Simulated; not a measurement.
# CrPd3 (Pm-3m): comparison of magnetic orders, by script

Which magnetic order of CrPd3 (Pm-3m) lies lowest among those tried? Wanted for CrPd3 (Pm-3m): a comparison of magnetic orders.

All numbers are computed with an electronic-structure code through its Python package. Level of theory: DFT r2SCAN, plane waves, PAW.

### 1 The structure

The structure is cubic, space group Pm-3m (No. 221). The conventional cell has a = 3.891 Å, b = 3.891 Å, c = 3.891 Å, α = 90.00°, β = 90.00°, γ = 90.00°. Cr (site symmetry m-3m) is surrounded by 12 Pd at 2.75 Å. Around Pd (site symmetry 4/mmm) lie 4 Cr at 2.75 Å and 8 Pd at 2.75 Å.

The script holds or builds the structure itself.

### 2 Script

orders_crpd3.py

```python
'''Magnetic orders of CrPd3 compared.'''

import dft as az
import numpy as np


def count_gap(report):
    # lowest empty less highest filled band, counting bands; zero where they overlap
    return max(report.get('gap_by_band_count_ev') or 0.0, 0.0)

CELL = [
    [3.890885, 0.0, 0.0],
    [0.0, 7.781769, 0.0],
    [0.0, 0.0, 3.890885],
]
ATOMS = [
    ('Cr', [0.0, 0.0, 0.0]),
    ('Pd', [0.0, 0.25, 0.5]),
    ('Pd', [0.5, 0.0, 0.5]),
    ('Pd', [0.5, 0.25, 0.0]),
    ('Cr', [0.0, 0.5, 0.0]),
    ('Pd', [0.0, 0.75, 0.5]),
    ('Pd', [0.5, 0.5, 0.5]),
    ('Pd', [0.5, 0.75, 0.0]),
]


def build(moments):
    crystal = az.Crystal(lattice=az.Lattice.of(CELL))
    for (symbol, position), moment in zip(ATOMS, moments):
        crystal = crystal.atom(symbol, position, moment=moment or None)
    return crystal


def main() -> None:
    # starting moments in muB, one an atom
    orders = {
        'FM': [3, 0, 0, 0, 3, 0, 0, 0],
        'AFM': [3, 0, 0, 0, -3, 0, 0, 0],
    }

    rows = []
    for label, moments in orders.items():
        model = (
            build(moments).calculation()
            .functional(az.Functional.R2SCAN)
            .kpoints(7, 4, 7)
            .occupations('fermi_dirac')
            .spin('collinear')
            .band_table()
        )
        report = model.run().report
        rows.append((label, report['free_energy_ev'], report['magnetization_mub'], report['absolute_magnetization_mub'], max(abs(m) for m in report['site_moments_mub']), count_gap(report)))
        print(label, 'site moments:', [round(m, 2) for m in report['site_moments_mub']])

    # the same cell with no spin polarisation
    plain = (
        build([0] * len(ATOMS)).calculation()
        .functional(az.Functional.R2SCAN)
        .kpoints(7, 4, 7)
        .occupations('fermi_dirac')
        .band_table()
    )
    report = plain.run().report
    rows.append(('NM', report['free_energy_ev'], 0.0, 0.0, 0.0, count_gap(report)))

    lowest = min(row[1] for row in rows)
    rows = [(row[0], 1000 * (row[1] - lowest) / 2, *row[2:]) for row in sorted(rows, key=lambda row: row[1])]
    print('         order  meV/magnetic atom         net muB    absolute muB  largest site muB  gap by band count eV')
    for row in rows:
        print(f'{str(row[0]):>14s}  {row[1]:17.2f}  {row[2]:14.3f}  {row[3]:14.3f}  {row[4]:16.3f}  {row[5]:20.3f}')
    print('lowest of these starts:', rows[0][0])


if __name__ == '__main__':
    main()
```

### 3 The calls as engine input

The engine receives this input (first run):

```yaml
crystal:
  lattice:
    - [3.890885, 0.0, 0.0]
    - [0.0, 7.781769, 0.0]
    - [0.0, 0.0, 3.890885]
  atoms:
    - { symbol: Cr, position: [0.0, 0.0, 0.0], spin: 3.0 }
    - { symbol: Pd, position: [0.0, 0.25, 0.5] }
    - { symbol: Pd, position: [0.5, 0.0, 0.5] }
    - { symbol: Pd, position: [0.5, 0.25, 0.0] }
    - { symbol: Cr, position: [0.0, 0.5, 0.0], spin: 3.0 }
    - { symbol: Pd, position: [0.0, 0.75, 0.5] }
    - { symbol: Pd, position: [0.5, 0.5, 0.5] }
    - { symbol: Pd, position: [0.5, 0.75, 0.0] }
kpoints:
  mp_grid:
    grid: [7, 4, 7]
hamiltonian:
  xc: r2scan
magnetization:
  spin_polarized: true
scf:
  occupations:
    method: fermi_dirac
output:
  eigenvalues: true
```

### 4 Running it

Command:

```console
python orders_crpd3.py
```

What it wrote:

```text
DeckWarning: basis.ecutwfc = 500 eV, auto-derived from the records' recommended cutoffs: set by Cr (their level for a meta-GGA)
FM site moments: [3.34, -0.1, -0.1, -0.1, 3.34, -0.1, -0.1, -0.1]
AFM site moments: [3.37, -0.0, 0.03, -0.0, -3.37, 0.0, -0.03, 0.0]
         order  meV/magnetic atom         net muB    absolute muB  largest site muB  gap by band count eV
            FM               0.00           6.527           7.964             3.337                 0.000
           AFM              11.93           0.000           7.760             3.368                 0.000
            NM            1601.32           0.000           0.000             0.000                 0.000
lowest of these starts: FM
```

(Warnings from the package without file and line.)

Wall time 5.5 min (1 thread of Arm Neoverse V1, shared host); peak memory 1.1 GiB.

### 5 Inputs of later runs

The engine's inputs for the other runs:

Run 2, against run 1:

```diff
@@ -11 +11 @@
-    - { symbol: Cr, position: [0.0, 0.5, 0.0], spin: 3.0 }
+    - { symbol: Cr, position: [0.0, 0.5, 0.0], spin: -3.0 }
```

Run 3, against run 1:

```diff
@@ -7 +7 @@
-    - { symbol: Cr, position: [0.0, 0.0, 0.0], spin: 3.0 }
+    - { symbol: Cr, position: [0.0, 0.0, 0.0] }
@@ -11 +11 @@
-    - { symbol: Cr, position: [0.0, 0.5, 0.0], spin: 3.0 }
+    - { symbol: Cr, position: [0.0, 0.5, 0.0] }
@@ -20,2 +19,0 @@
-magnetization:
-  spin_polarized: true
```

### 6 What the script built

Run 3 starts from these 8 atoms:

```xyz
8
Lattice="3.891 0.000 0.000 0.000 7.782 0.000 0.000 0.000 3.891" Properties=species:S:1:pos:R:3 pbc="T T T"
Cr    0.000    0.000    0.000
Pd    0.000    1.945    1.945
Pd    1.945    0.000    1.945
Pd    1.945    1.945    0.000
Cr    0.000    3.891    0.000
Pd    0.000    5.836    1.945
Pd    1.945    3.891    1.945
Pd    1.945    5.836    0.000
```

### 7 The runs side by side

The 3 runs, in the order started:

| run | order | energy from run 1 (meV/atom) | moment (μB/cell) | SCF cycles | CPU time (s) |
| --- | --- | --- | --- | --- | --- |
| 1 | FM | 0.00 | 6.53 | 19 | 170 |
| 2 | AFM | 2.98 | 0.00 | 16 | 100 |
| 3 | NM | 400.33 | 0.00 | 15 | 50 |

Energies are free energies F = E - TS of the smeared occupations. 

### 8 Results

| quantity | value |
| --- | --- |
| runs compared | 3 |
| lowest | run 1 (FM) |
| next above it by | 3.0 meV/atom |

What this shows: In order of energy: ferromagnetic (+0.0 meV an atom, largest site moment 3.34 μB), antiferro- or ferrimagnetic (+3.0 meV an atom, largest site moment 3.37 μB) and non-magnetic (+400.3 meV an atom, largest site moment 0.00 μB). These are the states reached from the starts typed. Notes:
- Other magnetic orders than the one started from may lie lower.
- For a metal this k-point mesh is coarse: on a finer one energies can move by several to tens of meV an atom and pressures by half a GPa or more, differences at one mesh by less.
- r2SCAN tends to overestimate the moments of itinerant magnets.
- This cell is a computed structure, which may not be the phase found in nature.
- Each row is the state reached from that start at the given structure, not necessarily the lowest of its order; other orders weren't tried.
